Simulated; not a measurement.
# Cu3O2 (I4/mmm): settings compared

The runs below take Cu3O2 through band structure, density of states, with PBE, PBEsol.

Everything below comes from runs of the program. Logs are shortened: lines on timing, memory, paths and dates and some standing lists are left out, and cuts for length are marked.

### Step 1. Starting point

It takes space group I4/mmm (No. 139, tetragonal). The conventional cell has a = 4.046 Å, b = 4.046 Å, c = 7.347 Å, α = 90.00°, β = 90.00°, γ = 90.00°. Cu (site symmetry 4/mmm) has 4 O at 2.02 Å as nearest neighbours. Around Cu (site symmetry -4m2) lie 2 O at 1.84 Å. Around O (site symmetry mmm) lie 4 Cu at 1.84 to 2.02 Å.

The cell comes from a database or a generator and needn't be the stable form of this composition.

### Step 2. Band structure, PBE

input.yaml reads:

```yaml
crystal:
  lattice:
    - [-2.022982, 2.022982, 3.673617]
    - [2.022982, -2.022982, 3.673617]
    - [2.022982, 2.022982, -3.673617]
  atoms:
    - { symbol: Cu, position: [0.0, 0.0, 0.0] }
    - { symbol: Cu, position: [0.75, 0.25, 0.5] }
    - { symbol: Cu, position: [0.25, 0.75, 0.5] }
    - { symbol: O, position: [0.5, 0.0, 0.5] }
    - { symbol: O, position: [0.0, 0.5, 0.5] }
hamiltonian:
  xc: pbe
  pseudopotentials: { kind: paw }
kpoints:
  mp_grid: { grid: [9, 9, 9] }
  band_path:
    path:
      - [[0.0, 0.0, 0.0], [0.5, -0.5, 0.0], [0.5, -0.5, 0.1516234203], [0.3258117102, -0.3258117102, 0.3258117102], [0.0, 0.0, 0.0], [0.5, 0.5, -0.5], [0.6741882898, 0.3258117102, -0.3258117102], [0.5, 0.0, 0.0], [0.75, -0.25, -0.25], [0.8483765797, 0.1516234203, -0.5], [0.5, 0.5, -0.5]]
      - [[0.5, -0.5, 0.0], [0.75, -0.25, -0.25]]
    npoints: 14
scf:
  occupations: { method: fermi_dirac, width: 0.05 }
  n_extra_bands: 12
output:
  forces: true
  stress: true
  eigenvalues: true
  fatbands: false
  write_density: true
  write_potential: true
  elf: true
  volumetric_format: npy
```

Potentials or basis: built-in PAW.

Run with:

```
$ dft run input.yaml --threads 2 --pin off --max-ram 5632MiB --backend cpu --events-out ev --progress --plain --runs-dir out
```

Standard output:

```text
Warning: RAYON_NUM_THREADS=2 ignored (pool sized by the plan → 2); use --threads N
scf.n_extra_bands = 12 over 35 filled bands (N_el = 69.0): the run solves 47 bands
Engine: dft, aarch64-unknown-linux-gnu
Pseudopotentials: kind: paw
Pseudopotential: Cu, paw, valence charge 19, recommended cutoff 420 eV (normal), Cu.paw
Pseudopotential: O, paw, valence charge 6, recommended cutoff 420 eV (normal), O.paw
Functional definition: PBE
  parameter kappa = 0.804
  parameter beta = 0.06672455060314922
  exchange = pbe_x(kappa = kappa, mu = beta*pi^2/3)
  correlation = pbe_c(beta = beta)
Crystal: 5 atoms, lattice volume = 60.136 Å³
Basis set: ecut = 420 eV, 1209 PW (Γ), exchange–correlation on 64×64×64 points (8 copies of the dense FFT grid, shifted against one another)
Bands: 47, of which v1, the nominal top of the filled ones, is band 35 counted from 1 (34 counted from 0)
Symmetry: 16 space group operations
Space group: I4/mmm (ITA 139), of the structure as read, at distance tolerance 3.9e-5 Å
k-points: 75 of 729
Non-local potential: Cu, projectors of the file, l = 0: 3, l = 1: 2, l = 2: 3, l = 3: 1
Non-local potential: O, projectors of the file, l = 0: 2, l = 1: 2, l = 2: 1
PAW form: soft (Blöchl's): semilocal exchange-correlation on the pseudo side does not see the compensation charge
PAW one-centre angular grid: Cu, 590 points (default); XC on 64 Gauss nodes
PAW one-centre angular grid: O, 110 points (default); XC on 64 Gauss nodes
Initial density: superposition of atomic densities (neutral atoms: chi_scale 0, normalization atom), corrected by the library's trained network
Initial wavefunctions: pseudopotential atomic-orbital guess
Functional: x = pbe(κ = 0.804, μ = 0.2195149727645171), c = pbe(β = 0.06672455060314922)
SCF iter   1: F=—  HF=-21006.988404 eV  |F-HF|=—  |Δ(HF+E_count)|=         —  Δρ=6.81e-3  dr2=1.96e-2  ethr=1.77e-3  ⟨swp⟩=5.7  Hψ=13893  notcnv=0  defer=38
preconditioner: auto → LDOS  [metal: Δε(μ)=0.016 eV  Ē_g=14.092 eV  σ=0.050 eV  W_gap=0.08  n_scr=22 (ndim 8)  ℏωp=32.1 eV  f_vac=0.087  D(μ)=1.97/eV (n_scr^D=14)  β→1.0]
SCF iter   2: F=—  HF=-21006.985204 eV  |F-HF|=—  |Δ(HF+E_count)|=   3.20e-3  Δρ=1.54e-3  dr2=7.35e-4  ethr=2.84e-5  ⟨swp⟩=2.0  Hψ=6174  notcnv=0  defer=385
SCF iter   3: F=—  HF=-21006.985571 eV  |F-HF|=—  |Δ(HF+E_count)|=   3.67e-4  Δρ=2.40e-3  dr2=2.05e-3  ethr=1.06e-6  ⟨swp⟩=2.0  Hψ=5597  notcnv=0  defer=385
SCF iter   4: F=—  HF=-21006.985184 eV  |F-HF|=—  |Δ(HF+E_count)|=   3.87e-4  Δρ=5.93e-4  dr2=1.49e-4  ethr=1.06e-6  ⟨swp⟩=2.0  Hψ=5532  notcnv=0  defer=385
SCF iter   5: F=—  HF=-21006.985138 eV  |F-HF|=—  |Δ(HF+E_count)|=   4.62e-5  Δρ=2.70e-4  dr2=2.56e-5  ethr=2.15e-7  ⟨swp⟩=2.0  Hψ=5392  notcnv=0  defer=385
SCF iter   6: F=—  HF=-21006.985124 eV  |F-HF|=—  |Δ(HF+E_count)|=   1.38e-5  Δρ=3.03e-5  dr2=2.83e-7  ethr=3.71e-8  ⟨swp⟩=2.0  Hψ=4383  notcnv=0  defer=385
SCF iter   7: F=-21006.985124 eV  HF=-21006.985124 eV  |F-HF|=9.33e-9  |Δ(HF+E_count)|=   8.51e-8  Δρ=6.55e-6  dr2=1.55e-8  ethr=1.45e-10  ⟨swp⟩=12.4  Hψ=24656  notcnv=0
SCF 1 converged in 7 iterations: F = -21006.985124 eV  dr2 = 1.55e-8
NSCF: frozen V_eff on 156 k-points
SCF converged after 7 iterations
Free energy (F): -21006.985124 eV
Harris-Foulkes:  -21006.985124 eV  (|F-HF|=9.33e-9)
Internal energy: -21006.968611 eV  (E = F + TS)
E sigma→0 (E₀):  -21006.976867 eV
Entropy (-TS):   -0.016513 eV (-3.303 meV/atom)
Fermi energy:    10.570455 eV
--- Per-component energies (eV) ---
  E_band       = -1392.047865
  E_kinetic    = 1241.568570
  E_local      = -15264.634476  (includes V_loc(G=0)·N_el)
  E_nonlocal   = 1274.665335
  E_hartree    = 6658.265932
  E_xc         = -411.044734
  E_vxc        = -528.104837  (∫ρ·V_xc dr)
  E_paw        = -5308.018623  (= ΣΔE_a)
  E_vpaw       = -1432.072005  (= ΣTr[D̂ρ^β])
  E_aug_tail   = 0.005417  (compensation charges beyond the density's cutoff)
  E_ewald      = -9197.776033
  E_smearing   = -0.016513  (= −TS)
  E_closure    = -0.000000  (closes the sum)
  Σ components = -21006.985124   (vs F -21006.985124, Δ=0.00e0)
--- Forces (eV/Å), atoms counted from 1 ---
  atom   1  Cu    -0.00000000     0.00000000     0.00000000
  atom   2  Cu     0.00000000    -0.00000000     0.00000000
  atom   3  Cu    -0.00000000     0.00000000     0.00000000
  atom   4  O      0.00000000     0.00000000    -0.00000000
  atom   5  O      0.00000000     0.00000000     0.00000000
  max |Σ_I F_I| component: 3.47e-18 eV/Å
--- Stress (GPa, compression-positive) ---
        0.914427       0.000000       0.000000
        0.000000       0.914427      -0.000000
        0.000000       0.000000       0.330218
  P = ⅓ Tr σ = 0.7197 GPa (7.197 kbar)
--- Band table (eV; the first three rows and the last of 75) ---
  k-point 0: bands = ["-101.9118", "-101.6083", "-101.6067", "-59.3077", "-59.3077", "-59.2601", "-59.1866", "-59.1854", "-58.9006", "-58.9006", "-58.8879", "-58.8879", "-8.5994", "-7.3710", "3.9911", "5.0043", "5.0043", "5.5634", "5.8787", "7.4920", "7.6050", "7.6050", "7.7126", "8.2348", "8.2348", "8.3577", "8.3892", "8.4676", "8.6987", "8.6987", "8.9646", "9.1276", "9.7900", "9.7900", "10.9701", "11.0427", "15.7298", "15.7298", "17.4853", "17.8007", "21.5255", "21.7927", "23.2525", "23.9384", "23.9384", "24.7399", "26.1808"]
  k-point 1: bands = ["-101.9117", "-101.6082", "-101.6068", "-59.3079", "-59.3077", "-59.2598", "-59.1865", "-59.1856", "-58.9006", "-58.8990", "-58.8895", "-58.8878", "-8.5357", "-7.4035", "3.9215", "4.7955", "5.0389", "5.5697", "5.9736", "7.2344", "7.6152", "7.6509", "7.7777", "7.8421", "7.9301", "8.4078", "8.6525", "8.6797", "8.7093", "8.7330", "9.0540", "9.2542", "9.8298", "9.8774", "10.8025", "11.2365", "14.6837", "16.1611", "17.7998", "18.9050", "21.8675", "21.8836", "22.3137", "23.4972", "23.6054", "25.4581", "25.9005"]
  k-point 2: bands = ["-101.9117", "-101.6079", "-101.6070", "-59.3084", "-59.3077", "-59.2591", "-59.1862", "-59.1862", "-58.9008", "-58.8949", "-58.8936", "-58.8875", "-8.3684", "-7.4842", "3.7475", "4.2980", "5.0670", "5.5892", "5.9181", "6.8936", "7.5970", "7.6626", "7.7516", "7.9017", "7.9578", "8.5000", "8.5259", "8.6620", "8.6826", "8.9070", "8.9082", "9.7530", "9.9271", "10.3472", "10.5505", "11.7024", "13.2303", "17.0368", "18.4742", "19.7872", "20.1965", "22.4178", "22.5895", "23.2773", "24.2998", "26.1136", "26.1146"]
  k-point 74: bands = ["-101.9117", "-101.6082", "-101.6067", "-59.3079", "-59.3078", "-59.2571", "-59.1886", "-59.1864", "-58.9000", "-58.9000", "-58.8883", "-58.8883", "-8.1815", "-7.7437", "2.8981", "5.3047", "5.5324", "6.4954", "6.6957", "7.0293", "7.0776", "7.1706", "7.2974", "7.4321", "7.8503", "8.1815", "8.4389", "8.6196", "8.7551", "8.8218", "8.9060", "9.0810", "9.3369", "10.2686", "10.2828", "14.0254", "15.1481", "16.1579", "16.9764", "18.3954", "20.5829", "23.3208", "23.3695", "24.5630", "25.9644", "26.4730", "26.9838"]
```

Run time: 14 s. Hardware: 2 threads of Arm Neoverse V1, shared host; peak memory 0.54 GiB.

Results:

- Free energy: -21006.9851 eV
- Pressure: 0.7 GPa
- Band gap on the k mesh: none (metal or under the smearing width)

Levels at the corners of the path, in eV from the Fermi level:
| point | band 32 | band 33 | band 34 | band 35 | band 36 | band 37 |
| --- | --- | --- | --- | --- | --- | --- |
| Γ | -1.44 | -0.78 | -0.78 | 0.40 | 0.47 | 5.16 |
| X | -0.46 | -0.45 | -0.22 | 0.52 | 1.27 | 3.60 |
| Y | -1.47 | -0.68 | -0.46 | 0.79 | 2.46 | 3.79 |
| S | -1.50 | -1.16 | -0.30 | -0.22 | 3.01 | 4.06 |
| Γ | -1.44 | -0.78 | -0.78 | 0.40 | 0.47 | 5.16 |
| Z | -1.44 | -1.24 | -0.31 | -0.31 | 3.25 | 4.65 |
| S1 | -1.50 | -1.16 | -0.30 | -0.22 | 3.01 | 4.06 |
| N | -1.28 | -0.90 | -0.57 | -0.20 | 2.83 | 3.22 |
| P | -0.56 | -0.56 | -0.47 | 1.22 | 1.71 | 2.99 |
| Y1 | -1.47 | -0.68 | -0.46 | 0.79 | 2.46 | 3.79 |
| Z | -1.44 | -1.24 | -0.31 | -0.31 | 3.25 | 4.65 |
| X | -0.46 | -0.45 | -0.22 | 0.52 | 1.27 | 3.60 |
| P | -0.56 | -0.56 | -0.47 | 1.22 | 1.71 | 2.99 |

Caveat: the pressure holds a Pulay correction of +0.5 GPa for the finite cutoff; an odd number of electrons without spin polarisation forces a metal; a magnetic or distorted state may lie lower; the run has no spin polarisation; semilocal functionals often make such compounds metallic where correlation or magnetic order opens a gap, which also shifts bond lengths.

### Step 3. Density of states, PBEsol

input.yaml reads:

```yaml
crystal:
  lattice:
    - [-2.022982, 2.022982, 3.673617]
    - [2.022982, -2.022982, 3.673617]
    - [2.022982, 2.022982, -3.673617]
  atoms:
    - { symbol: Cu, position: [0.0, 0.0, 0.0] }
    - { symbol: Cu, position: [0.75, 0.25, 0.5] }
    - { symbol: Cu, position: [0.25, 0.75, 0.5] }
    - { symbol: O, position: [0.5, 0.0, 0.5] }
    - { symbol: O, position: [0.0, 0.5, 0.5] }
hamiltonian:
  xc: pbesol
  pseudopotentials: { kind: paw }
kpoints:
  mp_grid: { grid: [8, 8, 8] }
scf:
  occupations: { method: fermi_dirac, width: 0.05 }
  n_extra_bands: 12
output:
  forces: true
  stress: true
  eigenvalues: true
  dos: { projected: false, de: 0.05, nscf_kmesh: { grid: [12, 12, 12] } }
  write_density: true
  write_potential: true
  elf: true
  volumetric_format: npy
```

Potentials or basis: built-in PAW.

Run with:

```
$ dft run input.yaml --threads 2 --pin off --max-ram 5632MiB --backend cpu --events-out ev --progress --plain --runs-dir out
```

Run time: 13 s. Hardware: 2 threads of Arm Neoverse V1, shared host; peak memory 0.52 GiB.

It converged, with:

```yaml
Free_energy: -20884.4721 eV
Pressure: -6.2 GPa
Band_gap_on_the_k_mesh: none (metal or under the smearing width)
Density_of_states_at_the_Fermi_level: 2.10 states/eV per cell
```

Stress tensor (GPa, compression positive):
```
-4.76  0.00  0.00
 0.00 -4.76  0.00
 0.00  0.00 -9.05
```

Levels at points of the mesh, in eV from the Fermi level:
```tsv
k point	band 32	band 33	band 34	band 35	band 36	band 37	band 38	band 39
(0.00, 0.00, 0.00)	-1.43	-0.76	-0.76	0.40	0.45	5.11	5.11	6.83
(0.00, 0.00, -0.50)	-0.43	-0.42	-0.21	0.46	1.28	3.56	3.61	7.57
(0.00, -0.50, 0.00)	-1.26	-0.88	-0.53	-0.19	2.81	3.20	8.04	8.11
(-0.50, -0.50, -0.50)	-1.43	-1.25	-0.28	-0.28	3.20	4.64	6.24	6.24
```

States per cell in windows of 1 eV (zero at the Fermi level; states under -8 eV left out):
| from (eV) | total |
| --- | --- |
| -8.0 | 0.94 |
| -7.0 | 2.70 |
| -6.0 | 4.25 |
| -5.0 | 2.04 |
| -4.0 | 5.63 |
| -3.0 | 10.21 |
| -2.0 | 9.53 |
| -1.0 | 5.65 |
| 0.0 | 1.03 |
| 1.0 | 0.72 |
| 2.0 | 1.32 |
| 3.0 | 1.64 |
| 4.0 | 0.55 |
| 5.0 | 1.02 |
| 6.0 | 1.61 |
| 7.0 | 1.18 |

Caveat: the pressure holds a Pulay correction of +0.5 GPa for the finite cutoff; an odd number of electrons without spin polarisation forces a metal; a magnetic or distorted state may lie lower; the run has no spin polarisation; semilocal functionals often make such compounds metallic where correlation or magnetic order opens a gap, which also shifts bond lengths; the PAW data sets come from PBE, with cores solved anew for the run's functional, which leaves a small shift of forces and pressure. With open d or f shells a metallic result of PBEsol can be an artefact of self-interaction; +U or a hybrid may open a gap.
